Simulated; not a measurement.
# LiWN2 (R3m): comparison of functionals at one structure, by script

How far apart do the functionals lie for LiWN2 (R3m) at one structure? Wanted for LiWN2 (R3m): a comparison of functionals at one structure.

Computed with an electronic-structure code, driven from Python. The levels of theory stand in the script.

## (1) Starting point

It takes space group R3m (No. 160, trigonal). The conventional cell has a = 2.961 Å, b = 2.961 Å, c = 16.210 Å, α = 90.00°, β = 90.00°, γ = 120.00°. Around Li (site symmetry 3m) lie 6 N at 2.19 to 2.36 Å. Around W (site symmetry 3m) lie 6 N at 2.09 to 2.10 Å. N (site symmetry 3m) is surrounded by 3 W at 2.09 Å and 3 Li at 2.36 Å. N (site symmetry 3m) is surrounded by 3 W at 2.10 Å and 3 Li at 2.19 Å.

No structure file is read: the coordinates are typed or built in the script.

## (2) The code

Contents of xc_liwn2.py:

```python
'''One structure of LiWN2 under several functionals.'''

import dft as az
import pandas as pd

liwn2 = (
    az.Lattice.from_parameters(2.960892, 2.960892, 16.210053, alpha=90, beta=90, gamma=120)
    .space_group(160)
    .atom('Li', [2 / 3, 1 / 3, 0.162428])
    .atom('W', [0.0, 0.0, 0.003314])
    .atom('N', [1 / 3, 2 / 3, 0.262743])
    .atom('N', [1 / 3, 2 / 3, 0.078183])
    .primitive()
)

base = (
    liwn2.calculation()
    .basis(23 * az.Ha)
    .kpoints(9, 9, 9)  # the mesh must be finer for metals
    .occupations('fermi_dirac')  # fractional filling near the Fermi level
    .stress()  # positive in compression
)

rows = []
for value in ['pbesol', 'lda', 'blyp']:
    report = base.functional(value).run().report
    rows.append((value, report['free_energy_ev'] / len(report['lattice']['sites']), report['n_iterations'], sum(report['stress_gpa'][i][i] for i in range(3)) / 3, report['n_kpoints']))

table = pd.DataFrame(rows, columns=['functional', 'F/atom (eV)', 'iterations', 'P (GPa)', 'k-points'])
print(table.round(5).to_string(index=False))
```

## (3) The run

Started as:

```console
python xc_liwn2.py
```

What it wrote:

```text
functional  F/atom (eV)  iterations   P (GPa)  k-points
    pbesol  -2804.72403           6  -8.19785        85
       lda  -2770.42824           6 -13.37494        85
      blyp  -2846.73509           6   5.18764        85
```

Wall time 28 s (1 thread of Arm Neoverse V1, shared host); peak memory 0.53 GiB.

## (4) The engine's runs

From the records of these 3 runs:

```
run  functional  energy (eV/atom)  pressure (GPa)  SCF cycles  CPU time (s)
  1      pbesol        -2804.7240           -8.20           6           9.1
  2         lda        -2770.4282          -13.37           6           8.9
  3        blyp        -2846.7351            5.19           6           9.2
```

Energies are free energies F = E - TS of the smeared occupations. Totals under unlike functionals or potentials can't be compared directly.

## (5) Results

| quantity | value |
| --- | --- |
| runs compared | 3 |
| pressure at this cell | -13.4 (lda) to 5.2 GPa (blyp) |

What this shows: From lowest to highest: LDA (-13.4 GPa), PBEsol (-8.2 GPa) and BLYP (5.2 GPa). At a fixed cell a lower pressure usually means a smaller equilibrium volume, so LDA prefers the smallest cell and BLYP the largest. Notes:
- No spin polarisation was allowed.
- For a metal this k-point mesh is coarse: on a finer one energies can move by several to tens of meV an atom and pressures by half a GPa or more, differences at one mesh by less.
- Pressure is positive in compression.
- Spin-orbit coupling, which matters for elements this heavy, is left out.
- This cell is a computed structure, which may not be the phase found in nature.
- Total energies of different functionals can't be compared; pressures, moments and gaps at this one structure can.
